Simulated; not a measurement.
# MgHSe (doublet): wB97M-V, B2PLYP, RPA-PBE over vertical spin and charge gaps and displaced geometries, cc-pVDZ

How well do these functionals follow the top wave-function level for MgHSe (doublet) over vertical spin and charge gaps and displaced geometries?

Method: cc-pVDZ, all electrons in the functionals, frozen cores in the correlation of double hybrids and RPA; program: unnamed code, Gaussian basis.

Plan: wB97M-V, B2PLYP, RPA-PBE, at charge 0, doublet; charge 0, quartet; charge 1, singlet; charge 1, triplet; displaced geometry v1; displaced geometry v2.

34 further runs of the same task are left out: 14 for a known fault of the program, 7 that didn't finish, 13 set aside as unsound or not needed. Runs told in other sessions of the task aren't counted.

## 1. The system

The geometry is a PBE0/def2-TZVP stationary point (not a proven minimum). No spin-orbit coupling is included. The filled d shell of Se may be among the frozen orbitals whatever the setting's name suggests.

3 atoms, charge 0, spin multiplicity 2.

Atoms are counted from 1 here; the program's logs count them from 0.

Bond lengths: Se1–Mg2 2.434 Å, Mg2–H3 1.695 Å. Angles: Se1–Mg2–H3 180.0°.

No dispersion term is added; wB97M-V holds VV10 nonlocal correlation.

The geometry shown and the zero of energy belong to the point charge 0, doublet. The yardstick, UCCSDT(Q), and other wave-function levels (R restricted, U unrestricted, valence and pair active spaces) come from earlier runs.

## 2. wB97M-V, charge 0, doublet

The input, in.yaml:

```yaml
crystal:
  periodic: [false, false, false]
  atoms:
    - {symbol: Se, position_ang: [0.000000, 0.000000, 2.187600]}
    - {symbol: Mg, position_ang: [0.000000, 0.000000, -0.246500]}
    - {symbol: H, position_ang: [0.000000, 0.000000, -1.941100]}
basis:
  gaussian: {orbitals: cc-pVDZ}
magnetization: {spin_polarized: true, initial_magnetization: 1}
hamiltonian: {xc: {name: wB97M-V}}
output: {forces: true, orbitals: {seedname: orbitals}}
```

Command:

```
$ dft run in.yaml --threads 1 --pin off --events-out ev --progress --plain --max-ram 2393MiB
```

Log, shortened:

```text
Functional definition: wB97M-V
  name "wB97M-V"
  cite "Mardirossian & Head-Gordon, J. Chem. Phys. 144, 214110 (2016) doi:10.1063/1.4952647"
  cite "Becke, J. Chem. Phys. 107, 8554 (1997) doi:10.1063/1.475007"
  cite "Vydrov & Van Voorhis, J. Chem. Phys. 133, 244103 (2010) doi:10.1063/1.3521275"
  # Of w^i u^j: cxij and so on, Table III.
[...]
  gx(w, u) = 1 - cx + cx01*u + cx10*w
  gss(w, u) = css00 + css04*u^4 + css10*w + css20*w^2 + css43*w^4*u^3
  gos(w, u) = cos00 + cos10*w + (cos20 + cos21*u)*w^2 + (cos60 + cos61*u)*w^6
[...]
      + integral(e_c_pw_mod_opposite_spin*gos(b97_w_opposite, b97_u_opposite)) + vv10(b, c)
532 factors; integrals over basis functions are off by at most 9.5e-4 eV
154 factors; integrals over basis functions are off by at most 6.4e-5 eV
[...]
mean field -70805.33906901 eV, -2602.0482172035 hartree, gradient 2.0e-5 eV, S^2 0.752046; 1 other end points of the search recorded, 0 dependent functions left out
[...]
reference -70805.33911683 eV, -2602.0482189608 hartree; 24, 23 occupied and 26, 27 virtual orbitals, 532 factors
Total energy: -70805.33911683 eV, -2602.0482189608 hartree
Atom 0 at     0.000000     0.000000     2.187600 Å, force     0.000000    -0.000000    -0.038295 eV/Å
Atom 1 at     0.000000     0.000000    -0.246500 Å, force     0.000000    -0.000000    -0.026653 eV/Å
Atom 2 at     0.000000     0.000000    -1.941100 Å, force    -0.000000     0.000000     0.064949 eV/Å
Dipole moment:    -0.000000     0.000000    -0.219386 e Å
```

Wall time 24 s (1 thread of Arm Neoverse N1, shared host); peak memory 0.25 GiB.

From the report: ⟨S²⟩ of the determinant 0.752 (pure doublet: 0.75).

## 3. wB97M-V, charge 0, quartet

Changes to in.yaml since step 2:

```diff
@@ -8,4 +8,4 @@
   gaussian: {orbitals: cc-pVDZ}
-magnetization: {spin_polarized: true, initial_magnetization: 1}
+magnetization: {spin_polarized: true, initial_magnetization: 3}
 hamiltonian: {xc: {name: wB97M-V}}
-output: {forces: true, orbitals: {seedname: orbitals}}
+output: {orbitals: {seedname: orbitals}}
```

The command is unchanged.

Log, shortened:

```text
Functional definition: wB97M-V
  name "wB97M-V"
  cite "Mardirossian & Head-Gordon, J. Chem. Phys. 144, 214110 (2016) doi:10.1063/1.4952647"
  cite "Becke, J. Chem. Phys. 107, 8554 (1997) doi:10.1063/1.475007"
  cite "Vydrov & Van Voorhis, J. Chem. Phys. 133, 244103 (2010) doi:10.1063/1.3521275"
  # Of w^i u^j: cxij and so on, Table III.
[...]
  gx(w, u) = 1 - cx + cx01*u + cx10*w
  gss(w, u) = css00 + css04*u^4 + css10*w + css20*w^2 + css43*w^4*u^3
  gos(w, u) = cos00 + cos10*w + (cos20 + cos21*u)*w^2 + (cos60 + cos61*u)*w^6
[...]
      + integral(e_c_pw_mod_opposite_spin*gos(b97_w_opposite, b97_u_opposite)) + vv10(b, c)
532 factors; integrals over basis functions are off by at most 9.5e-4 eV
154 factors; integrals over basis functions are off by at most 6.4e-5 eV
[...]
mean field -70800.86542145 eV, -2601.8838136881 hartree, gradient 2.3e-5 eV, S^2 3.754235; 2 other end points of the search recorded, 0 dependent functions left out
reference -70800.86546432 eV, -2601.8838152635 hartree; 25, 22 occupied and 25, 28 virtual orbitals, 532 factors
Total energy: -70800.86546432 eV, -2601.8838152635 hartree
```

Run time: 31 s. Hardware: 1 thread of Arm Neoverse N1, shared host; peak memory 0.25 GiB.

From the report: ⟨S²⟩ of the determinant 3.754 (pure quartet: 3.75).

From charge 0, doublet: +4.474 eV.

## 4. wB97M-V, charge 1, singlet

Changes to in.yaml since step 3:

```diff
@@ -8,4 +8,5 @@
   gaussian: {orbitals: cc-pVDZ}
-magnetization: {spin_polarized: true, initial_magnetization: 3}
+total_charge: 1
+magnetization: {spin_polarized: true, initial_magnetization: 0}
 hamiltonian: {xc: {name: wB97M-V}}
-output: {orbitals: {seedname: orbitals}}
+output: {forces: true, orbitals: {seedname: orbitals}}
```

Launched as before.

Log, shortened:

```text
Functional definition: wB97M-V
  name "wB97M-V"
  cite "Mardirossian & Head-Gordon, J. Chem. Phys. 144, 214110 (2016) doi:10.1063/1.4952647"
  cite "Becke, J. Chem. Phys. 107, 8554 (1997) doi:10.1063/1.475007"
  cite "Vydrov & Van Voorhis, J. Chem. Phys. 133, 244103 (2010) doi:10.1063/1.3521275"
  # Of w^i u^j: cxij and so on, Table III.
[...]
  gx(w, u) = 1 - cx + cx01*u + cx10*w
  gss(w, u) = css00 + css04*u^4 + css10*w + css20*w^2 + css43*w^4*u^3
  gos(w, u) = cos00 + cos10*w + (cos20 + cos21*u)*w^2 + (cos60 + cos61*u)*w^6
[...]
      + integral(e_c_pw_mod_opposite_spin*gos(b97_w_opposite, b97_u_opposite)) + vv10(b, c)
532 factors; integrals over basis functions are off by at most 9.5e-4 eV
154 factors; integrals over basis functions are off by at most 6.4e-5 eV
[...]
mean field -70796.03909033 eV, -2601.7064492909 hartree, gradient 9.2e-6 eV, S^2 1.004119; 6 other end points of the search recorded, 0 dependent functions left out
[...]
reference -70796.03913950 eV, -2601.7064510978 hartree; 23, 23 occupied and 27, 27 virtual orbitals, 532 factors
Total energy: -70796.03913950 eV, -2601.7064510978 hartree
Atom 0 at     0.000000     0.000000     2.187600 Å, force     0.000000    -0.000000     1.817187 eV/Å
Atom 1 at     0.000000     0.000000    -0.246500 Å, force    -0.000000    -0.000000    -2.209565 eV/Å
Atom 2 at     0.000000     0.000000    -1.941100 Å, force    -0.000000     0.000000     0.392377 eV/Å
Dipole moment:    -0.000000     0.000000    -0.134403 e Å
```

Run time: 70 s. Hardware: 1 thread of Arm Neoverse N1, shared host; peak memory 0.26 GiB.

From the report: ⟨S²⟩ of the determinant 1.004 (pure singlet: 0.00). The determinant of wB97M-V (⟨S²⟩ 1.00) is far from a pure spin state, so its energy mixes those of several spin states; that is harmless only where they are near-degenerate.

From charge 0, doublet: +9.300 eV.

## 5. wB97M-V, charge 1, triplet

Changes to in.yaml since step 4:

```diff
@@ -9,3 +9,3 @@
 total_charge: 1
-magnetization: {spin_polarized: true, initial_magnetization: 0}
+magnetization: {spin_polarized: true, initial_magnetization: 2}
 hamiltonian: {xc: {name: wB97M-V}}
```

Launched as before.

Log, shortened:

```text
Functional definition: wB97M-V
  name "wB97M-V"
  cite "Mardirossian & Head-Gordon, J. Chem. Phys. 144, 214110 (2016) doi:10.1063/1.4952647"
  cite "Becke, J. Chem. Phys. 107, 8554 (1997) doi:10.1063/1.475007"
  cite "Vydrov & Van Voorhis, J. Chem. Phys. 133, 244103 (2010) doi:10.1063/1.3521275"
  # Of w^i u^j: cxij and so on, Table III.
[...]
  gx(w, u) = 1 - cx + cx01*u + cx10*w
  gss(w, u) = css00 + css04*u^4 + css10*w + css20*w^2 + css43*w^4*u^3
  gos(w, u) = cos00 + cos10*w + (cos20 + cos21*u)*w^2 + (cos60 + cos61*u)*w^6
[...]
      + integral(e_c_pw_mod_opposite_spin*gos(b97_w_opposite, b97_u_opposite)) + vv10(b, c)
532 factors; integrals over basis functions are off by at most 9.5e-4 eV
154 factors; integrals over basis functions are off by at most 6.4e-5 eV
[...]
mean field -70796.44277249 eV, -2601.7212843367 hartree, gradient 2.8e-5 eV, S^2 2.002774; 3 other end points of the search recorded, 0 dependent functions left out
[...]
reference -70796.44282137 eV, -2601.7212861330 hartree; 24, 22 occupied and 26, 28 virtual orbitals, 532 factors
Total energy: -70796.44282137 eV, -2601.7212861330 hartree
Atom 0 at     0.000000     0.000000     2.187600 Å, force     0.000000    -0.000000     1.821669 eV/Å
Atom 1 at     0.000000     0.000000    -0.246500 Å, force    -0.000000    -0.000000    -2.212817 eV/Å
Atom 2 at     0.000000     0.000000    -1.941100 Å, force    -0.000000     0.000000     0.391148 eV/Å
Dipole moment:    -0.000000     0.000000    -0.134622 e Å
```

Run time: 45 s. Hardware: 1 thread of Arm Neoverse N1, shared host; peak memory 0.25 GiB.

From the report: ⟨S²⟩ of the determinant 2.003 (pure triplet: 2.00).

From charge 0, doublet: +8.896 eV.

## 6. wB97M-V, displaced geometry v1

The input, in.yaml:

```yaml
crystal:
  periodic: [false, false, false]
  atoms:
    - {symbol: Se, position_ang: [-0.015433, -0.009008, 2.209240]}
    - {symbol: Mg, position_ang: [-0.016266, -0.025151, -0.236013]}
    - {symbol: H, position_ang: [0.031698, 0.034159, -1.973227]}
basis:
  gaussian: {orbitals: cc-pVDZ}
magnetization: {spin_polarized: true, initial_magnetization: 1}
hamiltonian: {xc: {name: wB97M-V}}
output: {forces: true, orbitals: {seedname: orbitals}}
```

The command is unchanged.

Log, shortened:

```text
Functional definition: wB97M-V
  name "wB97M-V"
  cite "Mardirossian & Head-Gordon, J. Chem. Phys. 144, 214110 (2016) doi:10.1063/1.4952647"
  cite "Becke, J. Chem. Phys. 107, 8554 (1997) doi:10.1063/1.475007"
  cite "Vydrov & Van Voorhis, J. Chem. Phys. 133, 244103 (2010) doi:10.1063/1.3521275"
  # Of w^i u^j: cxij and so on, Table III.
[...]
  gx(w, u) = 1 - cx + cx01*u + cx10*w
  gss(w, u) = css00 + css04*u^4 + css10*w + css20*w^2 + css43*w^4*u^3
  gos(w, u) = cos00 + cos10*w + (cos20 + cos21*u)*w^2 + (cos60 + cos61*u)*w^6
[...]
      + integral(e_c_pw_mod_opposite_spin*gos(b97_w_opposite, b97_u_opposite)) + vv10(b, c)
532 factors; integrals over basis functions are off by at most 9.9e-4 eV
154 factors; integrals over basis functions are off by at most 6.4e-5 eV
[...]
mean field -70805.32538200 eV, -2602.0477142153 hartree, gradient 5.3e-10 eV, S^2 0.752068; 3 other end points of the search recorded, 0 dependent functions left out
[...]
reference -70805.32542980 eV, -2602.0477159718 hartree; 24, 23 occupied and 26, 27 virtual orbitals, 532 factors
Total energy: -70805.32542980 eV, -2602.0477159718 hartree
Atom 0 at    -0.015433    -0.009008     2.209240 Å, force    -0.009784    -0.015140    -0.143722 eV/Å
Atom 1 at    -0.016266    -0.025151    -0.236013 Å, force     0.035863     0.050417    -0.304496 eV/Å
Atom 2 at     0.031698     0.034159    -1.973227 Å, force    -0.026079    -0.035277     0.448218 eV/Å
Dipole moment:    -0.022473    -0.034033    -0.208738 e Å
```

Wall time 2.9 min (1 thread of Arm Neoverse N1, shared host); peak memory 0.29 GiB.

From the report: ⟨S²⟩ of the determinant 0.752 (pure doublet: 0.75).

From charge 0, doublet: +0.014 eV.

## 7. wB97M-V, displaced geometry v2

The input, in.yaml:

```yaml
crystal:
  periodic: [false, false, false]
  atoms:
    - {symbol: Se, position_ang: [0.084376, 0.005225, 2.182598]}
    - {symbol: Mg, position_ang: [-0.080498, 0.013599, -0.239909]}
    - {symbol: H, position_ang: [-0.003878, -0.018825, -1.942689]}
basis:
  gaussian: {orbitals: cc-pVDZ}
magnetization: {spin_polarized: true, initial_magnetization: 1}
hamiltonian: {xc: {name: wB97M-V}}
output: {forces: true, orbitals: {seedname: orbitals}}
```

Launched as before.

Log, shortened:

```text
Functional definition: wB97M-V
  name "wB97M-V"
  cite "Mardirossian & Head-Gordon, J. Chem. Phys. 144, 214110 (2016) doi:10.1063/1.4952647"
  cite "Becke, J. Chem. Phys. 107, 8554 (1997) doi:10.1063/1.475007"
  cite "Vydrov & Van Voorhis, J. Chem. Phys. 133, 244103 (2010) doi:10.1063/1.3521275"
  # Of w^i u^j: cxij and so on, Table III.
[...]
  gx(w, u) = 1 - cx + cx01*u + cx10*w
  gss(w, u) = css00 + css04*u^4 + css10*w + css20*w^2 + css43*w^4*u^3
  gos(w, u) = cos00 + cos10*w + (cos20 + cos21*u)*w^2 + (cos60 + cos61*u)*w^6
[...]
      + integral(e_c_pw_mod_opposite_spin*gos(b97_w_opposite, b97_u_opposite)) + vv10(b, c)
532 factors; integrals over basis functions are off by at most 9.6e-4 eV
154 factors; integrals over basis functions are off by at most 6.3e-5 eV
[...]
mean field -70805.33230773 eV, -2602.0479687310 hartree, gradient 1.2e-10 eV, S^2 0.752044; 3 other end points of the search recorded, 0 dependent functions left out
[...]
reference -70805.33235552 eV, -2602.0479704875 hartree; 24, 23 occupied and 26, 27 virtual orbitals, 532 factors
Total energy: -70805.33235552 eV, -2602.0479704875 hartree
Atom 0 at     0.084376     0.005225     2.182598 Å, force    -0.038937     0.007916     0.016593 eV/Å
Atom 1 at    -0.080498     0.013599    -0.239909 Å, force     0.102841    -0.022180    -0.169959 eV/Å
Atom 2 at    -0.003878    -0.018825    -1.942689 Å, force    -0.063903     0.014264     0.153366 eV/Å
Dipole moment:    -0.103984     0.018577    -0.209784 e Å
```

It took 2.8 min on 1 thread of Arm Neoverse N1, shared host; peak memory 0.29 GiB.

From the report: ⟨S²⟩ of the determinant 0.752 (pure doublet: 0.75).

From charge 0, doublet: +0.007 eV.

## 8. B2PLYP, charge 0, doublet

The input, in.yaml:

```yaml
crystal:
  periodic: [false, false, false]
  atoms:
    - {symbol: Se, position_ang: [0.000000, 0.000000, 2.187600]}
    - {symbol: Mg, position_ang: [0.000000, 0.000000, -0.246500]}
    - {symbol: H, position_ang: [0.000000, 0.000000, -1.941100]}
basis:
  gaussian: {orbitals: cc-pVDZ}
magnetization: {spin_polarized: true, initial_magnetization: 1}
hamiltonian: {xc: {name: B2PLYP}}
correlation: {electrons: outside_noble_gas}
```

The command is unchanged.

Log, shortened:

```text
Functional definition: B2PLYP
  name "B2PLYP"
  cite "Grimme, J. Chem. Phys. 124, 034108 (2006) doi:10.1063/1.2148954"
  cite "Becke, Phys. Rev. A 38, 3098 (1988) doi:10.1103/PhysRevA.38.3098"
  cite "Lee, Yang & Parr, Phys. Rev. B 37, 785 (1988) doi:10.1103/PhysRevB.37.785"
[...]
532 factors; integrals over basis functions are off by at most 9.5e-4 eV
[...]
mean field -70793.47882465 eV, -2601.6123612625 hartree, gradient 7.3e-6 eV, S^2 0.753628; 2 other end points of the search recorded, 0 dependent functions left out
19 core orbitals not correlated: weight in the atoms' cores, before any rotation towards them, 1.000 or more for the frozen orbitals, at most 0.000 for the correlated occupied ones
reference -70793.47896613 eV, -2601.6123664617 hartree; 5, 4 occupied and 26, 27 virtual orbitals, 532 factors
second order -4.15066447 eV of doubles, -0.00000000 eV of singles
Total energy: -70794.59964554 eV, -2601.6535506703 hartree
```

Wall time 5.5 s (1 thread of Arm Neoverse N1, shared host).

From the report: ⟨S²⟩ of the determinant 0.754 (pure doublet: 0.75).

## 9. B2PLYP, charge 0, quartet

Changes to in.yaml since step 8:

```diff
@@ -8,3 +8,3 @@
   gaussian: {orbitals: cc-pVDZ}
-magnetization: {spin_polarized: true, initial_magnetization: 1}
+magnetization: {spin_polarized: true, initial_magnetization: 3}
 hamiltonian: {xc: {name: B2PLYP}}
```

The command is unchanged.

Log, shortened:

```text
Functional definition: B2PLYP
  name "B2PLYP"
  cite "Grimme, J. Chem. Phys. 124, 034108 (2006) doi:10.1063/1.2148954"
  cite "Becke, Phys. Rev. A 38, 3098 (1988) doi:10.1103/PhysRevA.38.3098"
  cite "Lee, Yang & Parr, Phys. Rev. B 37, 785 (1988) doi:10.1103/PhysRevB.37.785"
[...]
532 factors; integrals over basis functions are off by at most 9.5e-4 eV
[...]
mean field -70789.17033023 eV, -2601.4540270131 hartree, gradient 3.4e-6 eV, S^2 3.758652; 6 other end points of the search recorded, 0 dependent functions left out
19 core orbitals not correlated: weight in the atoms' cores, before any rotation towards them, 1.000 or more for the frozen orbitals, at most 0.000 for the correlated occupied ones
reference -70789.17046267 eV, -2601.4540318801 hartree; 6, 3 occupied and 25, 28 virtual orbitals, 532 factors
second order -3.75029895 eV of doubles, -0.00000000 eV of singles
Total energy: -70790.18304339 eV, -2601.4912435351 hartree
```

Run time: 10 s. Hardware: 1 thread of Arm Neoverse N1, shared host.

From the report: ⟨S²⟩ of the determinant 3.759 (pure quartet: 3.75).

From charge 0, doublet: +4.417 eV.

## 10. B2PLYP, charge 1, singlet

Changes to in.yaml since step 9:

```diff
@@ -8,3 +8,4 @@
   gaussian: {orbitals: cc-pVDZ}
-magnetization: {spin_polarized: true, initial_magnetization: 3}
+total_charge: 1
+magnetization: {spin_polarized: true, initial_magnetization: 0}
 hamiltonian: {xc: {name: B2PLYP}}
```

Same command.

Log, shortened:

```text
Functional definition: B2PLYP
  name "B2PLYP"
  cite "Grimme, J. Chem. Phys. 124, 034108 (2006) doi:10.1063/1.2148954"
  cite "Becke, Phys. Rev. A 38, 3098 (1988) doi:10.1103/PhysRevA.38.3098"
  cite "Lee, Yang & Parr, Phys. Rev. B 37, 785 (1988) doi:10.1103/PhysRevB.37.785"
[...]
532 factors; integrals over basis functions are off by at most 9.5e-4 eV
[...]
mean field -70784.48040276 eV, -2601.2816753575 hartree, gradient 4.8e-7 eV, S^2 1.008375; 7 other end points of the search recorded, 0 dependent functions left out
19 core orbitals not correlated: weight in the atoms' cores, before any rotation towards them, 1.000 or more for the frozen orbitals, at most 0.000 for the correlated occupied ones
reference -70784.48054335 eV, -2601.2816805239 hartree; 4, 4 occupied and 27, 27 virtual orbitals, 532 factors
second order -3.28668235 eV of doubles, -0.00000000 eV of singles
Total energy: -70785.36794758 eV, -2601.3142920280 hartree
```

It took 18 s on 1 thread of Arm Neoverse N1, shared host.

From the report: ⟨S²⟩ of the determinant 1.008 (pure singlet: 0.00). The determinant of B2PLYP (⟨S²⟩ 1.01) is far from a pure spin state, so its energy mixes those of several spin states; that is harmless only where they are near-degenerate.

From charge 0, doublet: +9.232 eV.

## 11. B2PLYP, charge 1, triplet

Changes to in.yaml since step 10:

```diff
@@ -9,3 +9,3 @@
 total_charge: 1
-magnetization: {spin_polarized: true, initial_magnetization: 0}
+magnetization: {spin_polarized: true, initial_magnetization: 2}
 hamiltonian: {xc: {name: B2PLYP}}
```

Launched as before.

Log, shortened:

```text
Functional definition: B2PLYP
  name "B2PLYP"
  cite "Grimme, J. Chem. Phys. 124, 034108 (2006) doi:10.1063/1.2148954"
  cite "Becke, Phys. Rev. A 38, 3098 (1988) doi:10.1103/PhysRevA.38.3098"
  cite "Lee, Yang & Parr, Phys. Rev. B 37, 785 (1988) doi:10.1103/PhysRevB.37.785"
[...]
532 factors; integrals over basis functions are off by at most 9.5e-4 eV
[...]
mean field -70784.88875661 eV, -2601.2966820844 hartree, gradient 7.1e-7 eV, S^2 2.004714; 6 other end points of the search recorded, 0 dependent functions left out
19 core orbitals not correlated: weight in the atoms' cores, before any rotation towards them, 1.000 or more for the frozen orbitals, at most 0.000 for the correlated occupied ones
reference -70784.88889736 eV, -2601.2966872570 hartree; 5, 3 occupied and 26, 28 virtual orbitals, 532 factors
second order -3.37377512 eV of doubles, -0.00000000 eV of singles
Total energy: -70785.79981664 eV, -2601.3301629232 hartree
```

Wall time 12 s (1 thread of Arm Neoverse N1, shared host).

From the report: ⟨S²⟩ of the determinant 2.005 (pure triplet: 2.00).

From charge 0, doublet: +8.800 eV.

## 12. B2PLYP, displaced geometry v1

The input, in.yaml:

```yaml
crystal:
  periodic: [false, false, false]
  atoms:
    - {symbol: Se, position_ang: [-0.015433, -0.009008, 2.209240]}
    - {symbol: Mg, position_ang: [-0.016266, -0.025151, -0.236013]}
    - {symbol: H, position_ang: [0.031698, 0.034159, -1.973227]}
basis:
  gaussian: {orbitals: cc-pVDZ}
magnetization: {spin_polarized: true, initial_magnetization: 1}
hamiltonian: {xc: {name: B2PLYP}}
correlation: {electrons: outside_noble_gas}
```

The command is unchanged.

Log, shortened:

```text
Functional definition: B2PLYP
  name "B2PLYP"
  cite "Grimme, J. Chem. Phys. 124, 034108 (2006) doi:10.1063/1.2148954"
  cite "Becke, Phys. Rev. A 38, 3098 (1988) doi:10.1103/PhysRevA.38.3098"
  cite "Lee, Yang & Parr, Phys. Rev. B 37, 785 (1988) doi:10.1103/PhysRevB.37.785"
[...]
532 factors; integrals over basis functions are off by at most 9.9e-4 eV
[...]
mean field -70793.46765345 eV, -2601.6119507285 hartree, gradient 3.1e-10 eV, S^2 0.753669; 4 other end points of the search recorded, 0 dependent functions left out
19 core orbitals not correlated: weight in the atoms' cores, before any rotation towards them, 1.000 or more for the frozen orbitals, at most 0.000 for the correlated occupied ones
reference -70793.46779524 eV, -2601.6119559393 hartree; 5, 4 occupied and 26, 27 virtual orbitals, 532 factors
second order -4.15458715 eV of doubles, -0.00000000 eV of singles
Total energy: -70794.58953377 eV, -2601.6531790699 hartree
```

Wall time 41 s (1 thread of Arm Neoverse N1, shared host).

From the report: ⟨S²⟩ of the determinant 0.754 (pure doublet: 0.75).

From charge 0, doublet: +0.010 eV.

(Part 1 of 2 ends here.)
